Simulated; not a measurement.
# P: one atom moved over a plane

The task, for P: map the energy of atom 1 (P) over a plane.

Program: an electronic-structure code. Level of theory: DFT PBEsol, scalar-relativistic, plane waves, PAW. These are calculated values, not measurements.

## 1. The system as given

It takes space group Pmna (No. 53, orthorhombic). The conventional cell has a = 3.284 Å, b = 34.857 Å, c = 4.632 Å, α = 90.00°, β = 90.00°, γ = 90.00°. Around P (site symmetry m) lie 3 P at 2.20 to 2.24 Å.

Coordinates:

```cif
data_structure
_symmetry_space_group_name_H-M 'Pmna'
_symmetry_Int_Tables_number 53
_cell_length_a 3.2837
_cell_length_b 34.8570
_cell_length_c 4.6321
_cell_angle_alpha 90.000
_cell_angle_beta 90.000
_cell_angle_gamma 90.000
_cell_volume 530.19
loop_
_atom_site_label
_atom_site_type_symbol
_atom_site_symmetry_multiplicity
_atom_site_Wyckoff_symbol
_atom_site_fract_x
_atom_site_fract_y
_atom_site_fract_z
_atom_site_occupancy
P1 P 4 h 0.00000 0.97026 0.59215 1
```

It goes back to an entry of the Materials Project, which need not be the stable form.

The cell is taken as given, not relaxed at this level.

## 2. The reference cell

Reference values: F = -2959.8989 eV; pressure -0.02 GPa; largest force 0.270 eV/Å; gap on the mesh 0.88 eV. It was computed beforehand with the settings of the runs below.

## 3. The scan: one atom moved over a plane

Atom 1 (P) is moved by p along (0.707, 0.707, 0.000) and q along (0.000, 0.000, 1.000) (Å), all else fixed; its images in the other cells move with it. Points alike by symmetry are run once.

## 4. p = -0.200, q = -0.200

input.yaml reads:

```yaml
crystal:
  lattice:
    - [3.28372772, 0.0, 0.0]
    - [0.0, 34.85703099, 0.0]
    - [0.0, 0.0, 4.63208471]
  atoms:
    - { symbol: P, position: [-0.0430673211, 0.9662042469, 0.5489736167] }
    - { symbol: P, position: [0.0, 0.02973857, 0.40784928] }
    - { symbol: P, position: [0.5, 0.02973857, 0.09215072] }
    - { symbol: P, position: [0.5, 0.97026143, 0.90784928] }
basis:
  ecutwfc: 420
kpoints:
  mp_grid: { grid: [8, 1, 6] }
hamiltonian:
  xc: pbesol
scf:
  occupations: { method: gaussian, width: 0.05 }
output:
  forces: true
  stress: true
  eigenvalues: true
```

On the command line:

```
dft run input.yaml --threads 1 --pin off --max-ram 2560MiB --backend cpu --events-out ev --progress --plain --runs-dir out
```

Log, cut to the lines that bear on the results:

```text
Warning: RAYON_NUM_THREADS=1 ignored (pool sized by the plan → 1); use --threads N
[...]
Pseudopotentials: kind: paw
Pseudopotential: P, paw, valence charge 5, recommended cutoff 420 eV (normal), P.paw
Functional definition: PBEsol
[...]
Crystal: 4 atoms, lattice volume = 530.193 Å³
Basis set: ecut = 420 eV, 10485 PW (Γ), exchange–correlation on 48×480×64 points (8 copies of the dense FFT grid, shifted against one another)
Bands: 14, of which v1, the nominal top of the filled ones, is band 10 counted from 1 (9 counted from 0)
Symmetry: 1 space group operations
Space group: P1 (ITA 1), of the structure as read, at distance tolerance 8.1e-5 Å
k-points: 26 of 48 (time reversal used)
[...]
SCF converged after 8 iterations
Free energy (F): -2959.577851 eV
[...]
E sigma→0 (E₀):  -2959.577851 eV
Fermi energy:    -3.074523 eV
[...]
--- Forces (eV/Å), atoms counted from 1 ---
  atom   1  P      0.93756232     1.10426789     1.72083064
  atom   2  P     -0.14160730    -0.95413005     0.15010599
  atom   3  P     -0.09291515     0.38542956    -0.70412801
  atom   4  P     -0.70303995    -0.53558655    -1.16680738
[...]
--- Stress (GPa, compression-positive) ---
       -0.267130      -0.186994      -0.297599
       -0.186994      -0.403495      -0.420635
       -0.297599      -0.420635      -0.907653
  P = ⅓ Tr σ = -0.5261 GPa (-5.261 kbar)
--- Band table (eV; the first three rows and the last of 26) ---
  k-point 0: bands = ["-18.0972", "-15.5148", "-12.4352", "-8.8737", "-8.3324", "-7.6756", "-6.3413", "-5.2324", "-4.3125", "-3.3749", "-2.4933", "-1.5888", "-0.5582", "0.3655"]
[...]
```

Wall time 20 s (1 thread of Arm Neoverse V1, shared host); peak memory 0.56 GiB.

## 5. Point p = -0.200, q = 0.000

input.yaml: that of step 4 with these lines changed.

```diff
@@ -6,3 +6,3 @@
   atoms:
-    - { symbol: P, position: [-0.0430673211, 0.9662042469, 0.5489736167] }
+    - { symbol: P, position: [-0.0430673211, 0.9662042469, 0.59215072] }
     - { symbol: P, position: [0.0, 0.02973857, 0.40784928] }
```

On the command line:

```
dft run input.yaml --threads 1 --pin off --max-ram 2560MiB --backend cpu --events-out ev --progress --plain --runs-dir out
```

Log, cut to the lines that bear on the results:

```text
Warning: RAYON_NUM_THREADS=1 ignored (pool sized by the plan → 1); use --threads N
[...]
Pseudopotentials: kind: paw
Pseudopotential: P, paw, valence charge 5, recommended cutoff 420 eV (normal), P.paw
Functional definition: PBEsol
[...]
Crystal: 4 atoms, lattice volume = 530.193 Å³
Basis set: ecut = 420 eV, 10485 PW (Γ), exchange–correlation on 48×480×64 points (8 copies of the dense FFT grid, shifted against one another)
[...]
  atom   4  P     -1.38087971    -0.28387787     0.64687225
[...]
--- Stress (GPa, compression-positive) ---
       -0.110515      -0.228778      -0.580826
       -0.228777      -0.473398      -0.016905
       -0.580827      -0.016905      -0.005975
  P = ⅓ Tr σ = -0.1966 GPa (-1.966 kbar)
--- Band table (eV; the first three rows and the last of 26) ---
  k-point 0: bands = ["-18.2782", "-16.0395", "-12.2518", "-9.0169", "-8.0691", "-7.7400", "-6.5823", "-5.3044", "-4.8858", "-3.2400", "-2.7104", "-1.8838", "-0.8751", "0.3988"]
[...]
```

Wall time 20 s (1 thread of Arm Neoverse V1, shared host); peak memory 0.56 GiB.

## 6. p = -0.200, q = 0.200

input.yaml: that of step 5 with these lines changed.

```diff
@@ -6,3 +6,3 @@
   atoms:
-    - { symbol: P, position: [-0.0430673211, 0.9662042469, 0.59215072] }
+    - { symbol: P, position: [-0.0430673211, 0.9662042469, 0.6353278233] }
     - { symbol: P, position: [0.0, 0.02973857, 0.40784928] }
```

On the command line:

```
dft run input.yaml --threads 1 --pin off --max-ram 2560MiB --backend cpu --events-out ev --progress --plain --runs-dir out
```

Log, cut to the lines that bear on the results:

```text
[...]
SCF converged after 8 iterations
Free energy (F): -2959.286348 eV
[...]
E sigma→0 (E₀):  -2959.286348 eV
Entropy (-TS):   -0.000001 eV (-0.000 meV/atom)
Fermi energy:    -2.966037 eV
[...]
--- Forces (eV/Å), atoms counted from 1 ---
  atom   1  P      2.85641207     0.61027165    -3.75241163
  atom   2  P     -0.14236458    -0.78854165     0.43393663
  atom   3  P     -0.12436484    -0.00319538    -0.02860067
  atom   4  P     -2.58968732     0.18147794     3.34707097
[...]
--- Stress (GPa, compression-positive) ---
        0.710367      -0.289175      -1.002833
       -0.289175      -0.522117       0.414299
       -1.002833       0.414299       0.986666
  P = ⅓ Tr σ = 0.3916 GPa (3.916 kbar)
--- Band table (eV; the first three rows and the last of 26) ---
  k-point 0: bands = ["-18.6062", "-16.4333", "-11.9983", "-9.1548", "-7.9714", "-7.6361", "-7.2027", "-5.6479", "-4.8946", "-3.1554", "-2.8283", "-2.3385", "-1.0060", "0.5734"]
[...]
```

Run time: 21 s. Hardware: 1 thread of Arm Neoverse V1, shared host; peak memory 0.55 GiB.

## 7. At p = 0.000, q = -0.200

input.yaml: that of step 6 with these lines changed.

```diff
@@ -6,3 +6,3 @@
   atoms:
-    - { symbol: P, position: [-0.0430673211, 0.9662042469, 0.6353278233] }
+    - { symbol: P, position: [0.0, 0.97026143, 0.5489736167] }
     - { symbol: P, position: [0.0, 0.02973857, 0.40784928] }
```

On the command line:

```
dft run input.yaml --threads 1 --pin off --max-ram 2560MiB --backend cpu --events-out ev --progress --plain --runs-dir out
```

Log, cut to the lines that bear on the results:

```text
Warning: RAYON_NUM_THREADS=1 ignored (pool sized by the plan → 1); use --threads N
[...]
Pseudopotentials: kind: paw
Pseudopotential: P, paw, valence charge 5, recommended cutoff 420 eV (normal), P.paw
Functional definition: PBEsol
[...]
Crystal: 4 atoms, lattice volume = 530.193 Å³
Basis set: ecut = 420 eV, 10485 PW (Γ), exchange–correlation on 48×480×64 points (8 copies of the dense FFT grid, shifted against one another)
[...]
  atom   4  P      0.00000000    -0.24145705    -1.42175235
[...]
--- Stress (GPa, compression-positive) ---
       -0.255814       0.000000       0.000000
        0.000000       0.358548      -0.359647
        0.000000      -0.359647      -0.850002
  P = ⅓ Tr σ = -0.2491 GPa (-2.491 kbar)
--- Band table (eV; the first three rows and the last of 20) ---
  k-point 0: bands = ["-18.3501", "-15.4693", "-12.8152", "-9.0008", "-8.2463", "-7.8589", "-6.5419", "-5.0804", "-4.4081", "-3.4820", "-2.2265", "-1.6388", "-0.2650", "-0.2596"]
[...]
```

Run time: 16 s. Hardware: 1 thread of Arm Neoverse V1, shared host; peak memory 0.53 GiB.

## 8. At p = 0.000, q = 0.200

input.yaml: that of step 7 with these lines changed.

```diff
@@ -6,3 +6,3 @@
   atoms:
-    - { symbol: P, position: [0.0, 0.97026143, 0.5489736167] }
+    - { symbol: P, position: [0.0, 0.97026143, 0.6353278233] }
     - { symbol: P, position: [0.0, 0.02973857, 0.40784928] }
```

On the command line:

```
dft run input.yaml --threads 1 --pin off --max-ram 2560MiB --backend cpu --events-out ev --progress --plain --runs-dir out
```

Log, cut to the lines that bear on the results:

```text
[...]
SCF converged after 7 iterations
Free energy (F): -2959.550523 eV
[...]
E sigma→0 (E₀):  -2959.550523 eV
Fermi energy:    -2.833768 eV
[...]
--- Forces (eV/Å), atoms counted from 1 ---
  atom   1  P      0.00000000     0.12748792    -3.31320796
  atom   2  P      0.00000000    -0.14234195     0.47335204
  atom   3  P      0.00000000    -0.13243196     0.09032695
  atom   4  P      0.00000000     0.14732556     2.74950334
[...]
--- Stress (GPa, compression-positive) ---
        0.619782       0.000000       0.000000
        0.000000      -0.172183       0.353162
        0.000000       0.353162       0.867413
  P = ⅓ Tr σ = 0.4383 GPa (4.383 kbar)
--- Band table (eV; the first three rows and the last of 20) ---
  k-point 0: bands = ["-18.7793", "-16.3983", "-12.3057", "-9.2913", "-8.0059", "-7.5947", "-7.5272", "-5.6614", "-4.9057", "-3.2034", "-2.5443", "-2.2872", "-0.9795", "0.2299"]
[...]
```

Run time: 16 s. Hardware: 1 thread of Arm Neoverse V1, shared host; peak memory 0.53 GiB.

## 9. At p = 0.200, q = -0.200

input.yaml: that of step 8 with these lines changed.

```diff
@@ -6,3 +6,3 @@
   atoms:
-    - { symbol: P, position: [0.0, 0.97026143, 0.6353278233] }
+    - { symbol: P, position: [0.0430673211, 0.9743186131, 0.5489736167] }
     - { symbol: P, position: [0.0, 0.02973857, 0.40784928] }
```

On the command line:

```
dft run input.yaml --threads 1 --pin off --max-ram 2560MiB --backend cpu --events-out ev --progress --plain --runs-dir out
```

Log, cut to the lines that bear on the results:

```text
[...]
SCF converged after 8 iterations
Free energy (F): -2959.445689 eV
[...]
E sigma→0 (E₀):  -2959.445689 eV
Fermi energy:    -3.090652 eV
[...]
--- Forces (eV/Å), atoms counted from 1 ---
  atom   1  P     -0.84291092    -2.67035458     2.19079332
  atom   2  P      0.02228964     2.43976509    -0.32363428
  atom   3  P      0.12063554     0.13870953    -0.51867570
  atom   4  P      0.69998377     0.09185899    -1.34848078
[...]
--- Stress (GPa, compression-positive) ---
       -0.183927       0.053523       0.348907
        0.053523       1.501270      -0.434081
        0.348907      -0.434080      -0.604316
  P = ⅓ Tr σ = 0.2377 GPa (2.377 kbar)
--- Band table (eV; the first three rows and the last of 26) ---
  k-point 0: bands = ["-18.6597", "-15.4488", "-13.2444", "-9.1107", "-8.2978", "-7.9525", "-6.7338", "-5.0498", "-4.2837", "-3.5685", "-2.0001", "-1.8397", "-0.8357", "-0.0779"]
[...]
```

Wall time 21 s (1 thread of Arm Neoverse V1, shared host); peak memory 0.56 GiB.

## 10. At p = 0.200, q = 0.000

input.yaml: that of step 9 with these lines changed.

```diff
@@ -6,3 +6,3 @@
   atoms:
-    - { symbol: P, position: [0.0430673211, 0.9743186131, 0.5489736167] }
+    - { symbol: P, position: [0.0430673211, 0.9743186131, 0.59215072] }
     - { symbol: P, position: [0.0, 0.02973857, 0.40784928] }
```

On the command line:

```
dft run input.yaml --threads 1 --pin off --max-ram 2560MiB --backend cpu --events-out ev --progress --plain --runs-dir out
```

Log, cut to the lines that bear on the results:

```text
[...]
SCF converged after 8 iterations
Free energy (F): -2959.659890 eV
[...]
E sigma→0 (E₀):  -2959.659890 eV
Fermi energy:    -2.862578 eV
[...]
--- Forces (eV/Å), atoms counted from 1 ---
  atom   1  P     -1.64828977    -1.74586470    -0.22720685
  atom   2  P      0.11831555     1.62291130    -0.06198791
  atom   3  P      0.13601505    -0.05454623    -0.09501850
  atom   4  P      1.39395379     0.17749993     0.38421441
[...]
--- Stress (GPa, compression-positive) ---
       -0.004040       0.088898       0.638311
        0.088898       0.907937      -0.108079
        0.638311      -0.108079       0.243123
  P = ⅓ Tr σ = 0.3823 GPa (3.823 kbar)
--- Band table (eV; the first three rows and the last of 26) ---
  k-point 0: bands = ["-18.7531", "-15.9825", "-13.0280", "-9.2373", "-8.2236", "-7.8401", "-6.9277", "-5.2815", "-4.7784", "-3.3579", "-2.2315", "-2.0718", "-0.9901", "-0.1082"]
[...]
```

Run time: 21 s. Hardware: 1 thread of Arm Neoverse V1, shared host; peak memory 0.56 GiB.

## 11. Point p = 0.200, q = 0.200

input.yaml: that of step 10 with these lines changed.

```diff
@@ -6,3 +6,3 @@
   atoms:
-    - { symbol: P, position: [0.0430673211, 0.9743186131, 0.59215072] }
+    - { symbol: P, position: [0.0430673211, 0.9743186131, 0.6353278233] }
     - { symbol: P, position: [0.0, 0.02973857, 0.40784928] }
```

On the command line:

```
dft run input.yaml --threads 1 --pin off --max-ram 2560MiB --backend cpu --events-out ev --progress --plain --runs-dir out
```

Log, cut to the lines that bear on the results:

```text
[...]
SCF converged after 7 iterations
Free energy (F): -2959.295821 eV
[...]
E sigma→0 (E₀):  -2959.295821 eV
Fermi energy:    -2.832946 eV
[...]
--- Forces (eV/Å), atoms counted from 1 ---
  atom   1  P     -2.96661725    -0.80119346    -3.51407985
  atom   2  P      0.18249836     0.91152546     0.24796999
  atom   3  P      0.16693900    -0.21977384     0.29333826
  atom   4  P      2.61717347     0.10945848     2.97277943
[...]
--- Stress (GPa, compression-positive) ---
        0.891503       0.092143       1.065445
        0.092143       0.399125       0.188959
        1.065446       0.188959       1.120848
  P = ⅓ Tr σ = 0.8038 GPa (8.038 kbar)
--- Band table (eV; the first three rows and the last of 26) ---
  k-point 0: bands = ["-18.9739", "-16.3733", "-12.6750", "-9.4029", "-8.2047", "-7.5582", "-7.4618", "-5.6604", "-4.8497", "-3.2750", "-2.4586", "-2.2385", "-1.0455", "0.1263"]
[...]
```

It took 22 s on 1 thread of Arm Neoverse V1, shared host; peak memory 0.56 GiB.

## 12. At p = -0.200, q = -0.100

input.yaml: that of step 11 with these lines changed.

```diff
@@ -6,3 +6,3 @@
   atoms:
-    - { symbol: P, position: [0.0430673211, 0.9743186131, 0.6353278233] }
+    - { symbol: P, position: [-0.0430673211, 0.9662042469, 0.5705621684] }
     - { symbol: P, position: [0.0, 0.02973857, 0.40784928] }
```

On the command line:

```
dft run input.yaml --threads 1 --pin off --max-ram 2560MiB --backend cpu --events-out ev --progress --plain --runs-dir out
```

Log, cut to the lines that bear on the results:

```text
[...]
SCF converged after 7 iterations
Free energy (F): -2959.700816 eV
[...]
E sigma→0 (E₀):  -2959.700816 eV
Fermi energy:    -2.960186 eV
[...]
--- Forces (eV/Å), atoms counted from 1 ---
  atom   1  P      1.23692180     1.06496375     0.69585593
  atom   2  P     -0.15129375    -0.92705183     0.21918107
  atom   3  P     -0.09488738     0.29697016    -0.53156126
  atom   4  P     -0.99073995    -0.43489854    -0.38346652
[...]
--- Stress (GPa, compression-positive) ---
       -0.248120      -0.207093      -0.422814
       -0.207093      -0.440299      -0.225464
       -0.422815      -0.225465      -0.484023
  P = ⅓ Tr σ = -0.3908 GPa (-3.908 kbar)
--- Band table (eV; the first three rows and the last of 26) ---
  k-point 0: bands = ["-18.1711", "-15.7835", "-12.3529", "-8.9451", "-8.1995", "-7.7148", "-6.4272", "-5.2088", "-4.6681", "-3.3122", "-2.6081", "-1.7015", "-0.7269", "0.3559"]
[...]
```

Wall time 20 s (1 thread of Arm Neoverse V1, shared host); peak memory 0.56 GiB.

## 13. p = -0.200, q = 0.100

input.yaml: that of step 12 with these lines changed.

```diff
@@ -6,3 +6,3 @@
   atoms:
-    - { symbol: P, position: [-0.0430673211, 0.9662042469, 0.5705621684] }
+    - { symbol: P, position: [-0.0430673211, 0.9662042469, 0.6137392716] }
     - { symbol: P, position: [0.0, 0.02973857, 0.40784928] }
```

On the command line:

```
dft run input.yaml --threads 1 --pin off --max-ram 2560MiB --backend cpu --events-out ev --progress --plain --runs-dir out
```

Log, cut to the lines that bear on the results:

```text
[...]
SCF converged after 7 iterations
Free energy (F): -2959.577135 eV
[...]
E sigma→0 (E₀):  -2959.577135 eV
Fermi energy:    -2.981170 eV
[...]
--- Forces (eV/Å), atoms counted from 1 ---
  atom   1  P      2.16396658     0.82194828    -2.08361014
  atom   2  P     -0.15106856    -0.84521447     0.36634467
  atom   3  P     -0.10859107     0.10212314    -0.19116601
  atom   4  P     -1.90432286    -0.07883359     1.90843559
[...]
--- Stress (GPa, compression-positive) ---
        0.189523      -0.255155      -0.774590
       -0.255155      -0.500702       0.198823
       -0.774590       0.198823       0.499337
  P = ⅓ Tr σ = 0.0627 GPa (0.627 kbar)
--- Band table (eV; the first three rows and the last of 26) ---
  k-point 0: bands = ["-18.4242", "-16.2621", "-12.1331", "-9.0874", "-7.9828", "-7.7136", "-6.8495", "-5.5065", "-4.9160", "-3.1740", "-2.7888", "-2.1213", "-0.9675", "0.4750"]
[...]
```

Wall time 20 s (1 thread of Arm Neoverse V1, shared host); peak memory 0.55 GiB.

(Part 1 of 3 ends here.)
